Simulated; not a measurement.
# The cluster Ge5H3: the relaxed shape and its frontier levels

What does the cluster Ge5H3 look like as a doublet, and where do its frontier electrons sit?

Program: an electronic-structure code, Gaussian basis. Level of theory: UKS PBE0-D4/def2-TZVP. These are calculated values, not measurements.

Plan: a search for the lowest solution at PBE0-D4/def2-SVP; a single point at PBE0-D4/def2-TZVP.

5 further runs of the same task are left out: 3 that didn't finish, 2 set aside as unsound or not needed. Runs told in other sessions of the task aren't counted.

## 1. The geometry

The geometry is that of the doublet, from an earlier relaxation (PBE0-D4/def2-SVP). At that level it is the lowest of the isomers that a small search found.

8 atoms, charge 0, spin multiplicity 2.

Atoms are counted from 1 here; the program's logs count them from 0.

Bond lengths: Ge1–Ge3 2.484 Å, Ge1–Ge5 2.494 Å, Ge2–Ge3 2.527 Å, Ge2–Ge5 2.860 Å, Ge2–H7 1.717 Å, Ge2–H8 1.780 Å, Ge3–Ge4 2.432 Å, Ge3–Ge5 2.826 Å, Ge4–Ge5 2.483 Å, Ge4–H6 1.566 Å, Ge5–H8 1.770 Å. Angles: Ge3–Ge1–Ge5 69.2°, Ge3–Ge2–Ge5 62.9°, Ge3–Ge2–H7 90.0°, Ge3–Ge2–H8 96.3°, Ge5–Ge2–H7 78.2°, Ge5–Ge2–H8 36.2°, H7–Ge2–H8 91.2°, Ge1–Ge3–Ge2 70.7°, Ge1–Ge3–Ge4 109.6°, Ge1–Ge3–Ge5 55.6°, Ge2–Ge3–Ge4 92.9°, Ge2–Ge3–Ge5 64.3°, Ge4–Ge3–Ge5 55.7°, Ge3–Ge4–Ge5 70.2°, Ge3–Ge4–H6 114.0°, Ge5–Ge4–H6 111.4°, Ge1–Ge5–Ge2 65.1°, Ge1–Ge5–Ge3 55.2° and more.

Bonds by kind at the end (by distance):

```
 bond  count  shortest (Å)  longest (Å)
Ge–Ge      7         2.432        2.860
 Ge–H      4         1.566        1.780
```

## 2. Searching for the lowest solution, PBE0-D4/def2-SVP

start.molden holds the orbitals of an earlier run on this state, given as this run's starting guess.

Input file in.yaml:

```yaml
crystal:
  periodic: [false, false, false]
  atoms:
    - {symbol: Ge, position_ang: [1.225516, 1.168246, 1.268531]}
    - {symbol: Ge, position_ang: [1.292191, 0.114664, -1.430960]}
    - {symbol: Ge, position_ang: [0.793163, -1.202380, 0.667124]}
    - {symbol: Ge, position_ang: [-1.551013, -1.480804, 0.082969]}
    - {symbol: Ge, position_ang: [-0.972228, 0.933287, 0.112401]}
    - {symbol: H, position_ang: [-2.467177, -1.863904, 1.293941]}
    - {symbol: H, position_ang: [1.956589, 1.380193, -0.478999]}
    - {symbol: H, position_ang: [-0.277041, 0.950698, -1.515017]}
basis:
  gaussian: {orbitals: def2-SVP, initial_orbitals: start.molden}
magnetization: {spin_polarized: true, initial_magnetization: 1}
hamiltonian: {xc: pbe0, dispersion: d4}
output: {orbitals: {seedname: orbitals}}
```

Launch:

```
$ dft run in.yaml --threads 4 --pin off --events-out ev --progress --plain --max-ram 4787MiB
```

Standard output:

```text
Functional definition: PBE0
  name "PBE0"
  cite "Adamo & Barone, J. Chem. Phys. 110, 6158 (1999) doi:10.1063/1.478522"
  cite "Perdew, Burke & Ernzerhof, Phys. Rev. Lett. 77, 3865 (1996) doi:10.1103/PhysRevLett.77.3865"
  parent pbe
  parameter a = 0.25
  parameter kappa = 0.804
  parameter beta = 0.06672455060314922
  exchange = (1 - a)*pbe_x(kappa = kappa, mu = beta*pi^2/3) + a*exact_x
  correlation = pbe_c(beta = beta)
1733 factors; integrals over basis functions are off by at most 1.4e-3 eV
mean field evaluation 1: about -282522.9865 eV, gradient 8.1e1 eV
mean field evaluation 2: about -282539.1536 eV, gradient 2.7e1 eV
mean field evaluation 4: about -282567.7091 eV, gradient 8.1e0 eV
mean field evaluation 8: about -282569.7808 eV, gradient 8.8e-3 eV
mean field evaluation 16: about -282569.7639 eV, gradient 6.1e-1 eV
mean field evaluation 32: about -282569.7808 eV, gradient 1.5e-4 eV
mean field -282569.78080721 eV, -10384.2479119883 hartree, gradient 2.1e-5 eV, S^2 0.759405; 1 other end points of the search recorded, 0 dependent functions left out
reference -282569.78083374 eV, -10384.2479129634 hartree; 82, 81 occupied and 93, 94 virtual orbitals, 1733 factors
Total energy: -282570.12456090 eV, -10384.2605447036 hartree
```

Wall time 31 s (4 threads of Intel Xeon at 2.50GHz, shared host); peak memory 1 GiB.

Report: HOMO -5.73 eV, LUMO -3.54 eV (over both spins); ⟨S²⟩ 0.759 (pure: 0.75).

## 3. Single point, PBE0-D4/def2-TZVP

in.yaml, as its differences from that of step 2:

```diff
@@ -12,5 +12,6 @@
 basis:
-  gaussian: {orbitals: def2-SVP, initial_orbitals: start.molden}
+  gaussian: {orbitals: def2-TZVP, initial_orbitals: start.molden}
 magnetization: {spin_polarized: true, initial_magnetization: 1}
 hamiltonian: {xc: pbe0, dispersion: d4}
+scf: {omitted_lower_state_checks: [starts]}
 output: {orbitals: {seedname: orbitals}}
```

Same command.

Standard output:

```text
Functional definition: PBE0
  name "PBE0"
  cite "Adamo & Barone, J. Chem. Phys. 110, 6158 (1999) doi:10.1063/1.478522"
  cite "Perdew, Burke & Ernzerhof, Phys. Rev. Lett. 77, 3865 (1996) doi:10.1103/PhysRevLett.77.3865"
  parent pbe
  parameter a = 0.25
  parameter kappa = 0.804
  parameter beta = 0.06672455060314922
  exchange = (1 - a)*pbe_x(kappa = kappa, mu = beta*pi^2/3) + a*exact_x
  correlation = pbe_c(beta = beta)
these checks for a lower state are left out or cut short: starts
1785 factors; integrals over basis functions are off by at most 1.1e-3 eV
mean field evaluation 1: about -282603.2679 eV, gradient 1.6e2 eV
mean field evaluation 2: about -282605.2456 eV, gradient 3.2e0 eV
mean field evaluation 4: about -282605.3653 eV, gradient 2.3e-1 eV
mean field evaluation 8: about -282605.3658 eV, gradient 2.6e-5 eV
mean field -282605.36578005 eV, -10385.5556356198 hartree, gradient 2.6e-5 eV, S^2 0.760278; 0 other end points of the search recorded, 0 dependent functions left out
reference -282605.36580707 eV, -10385.5556366129 hartree; 82, 81 occupied and 176, 177 virtual orbitals, 1785 factors
Total energy: -282605.70953423 eV, -10385.5682683530 hartree
Checks for a lower state left out: starts
```

Wall time 35 s (4 threads of Intel Xeon at 2.50GHz, shared host); peak memory 1.4 GiB.

Report: HOMO -5.69 eV, LUMO -3.49 eV (over both spins); ⟨S²⟩ 0.760 (pure: 0.75).

Mulliken charges, from this run's orbitals:

```
atom  value (e)
 Ge1       0.00
 Ge2      -0.03
 Ge3      -0.08
 Ge4       0.00
 Ge5      -0.06
  H6       0.02
  H7       0.07
  H8       0.07
```

Mulliken spin populations:

```
atom  value (e)
 Ge1       0.23
 Ge2       0.06
 Ge3       0.06
 Ge4       0.59
 Ge5       0.01
  H6       0.07
  H7      -0.01
  H8       0.00
```

Largest Mayer bond orders: Ge3–Ge4 0.91; Ge4–H6 0.90; Ge2–Ge3 0.84; Ge4–Ge5 0.82; Ge1–Ge5 0.82; Ge1–Ge3 0.82; Ge2–H7 0.58; Ge3–Ge5 0.55; Ge5–H8 0.47; Ge1–Ge2 0.45.

Orbitals, density, ELF and potential are computed afterwards from the orbital file.

Frontier orbitals at PBE0-D4/def2-TZVP (alpha spin), with the share of their density that lies nearest to each atom:

```
orbital  energy (eV)                                                       lies on
 HOMO-1        -6.76  Ge3, Ge4 about 23 % each; Ge2, Ge5 about 17 % each; Ge1 10 %
   HOMO        -5.69                  Ge1, Ge4 about 27 % each; Ge3 16 %; Ge2 11 %
   LUMO        -2.64                       Ge1, Ge3, Ge4 about 23 % each; Ge5 16 %
```

ELF in a plane through or near 3 of the atoms.

Ten even steps from '0' (0.00) to '9' (1.00):
```
0000000000000000000000000000
0000000000000000000000000000
0000000000000000000000000000
0000000000145200000000000000
0000000001599710122210000000
0000000012799921244431000000
0000000112799933555432000000
0000001122489624642343210000
0000003553234324622157862000
0000038997323325512179996100
0000049999534444531499998100
0000038997324544442699998100
0000003564113544431379995000
0000001244112654431025751000
0000001355324655421000000000
0000001367666544310000000000
0000000256665332100000000000
0000000023432211000000000000
0000000000110000000000000000
0000000000000000000000000000
```
The map spans 11.9 Å across and 8.4 Å up, centred on the molecule. Atoms in the plane (x, y in Å): H6 (3.3, -0.3), H7 (-2.4, -0.3), H8 (-0.8, 1.6).

On the surface of density 0.002 e/bohr³ the electrostatic potential runs from -0.07 V near Ge3 to 0.89 V near Ge2.

The spin density lies nearest to Ge4 46 %; Ge1 19 %; Ge3 10 %; H6 9 %.

## 4. Summary of results

```
                                         quantity                            value
                                      point group                               C1
                   commonest bond, hydrogen aside  Ge–Ge, 7 of mean length 2.586 Å
HOMO, LUMO at PBE0-D4/def2-TZVP (over both spins)                  -5.69, -3.49 eV
                                             ⟨S²⟩                            0.760
```

**Reading.** No usable vibrations, so a minimum isn't proven. The alpha HOMO lies nearest to Ge1, Ge4 about 27 % each; Ge3 16 % and the alpha LUMO to Ge1, Ge3, Ge4 about 23 % each; Ge5 16 % (shares on a coarse grid); over both spins the LUMO of beta spin, not drawn, take the frontier's place. Whether this spin is the lowest isn't tested here. The point group is read from a loosely relaxed geometry; soft torsions can leave it below the true symmetry.
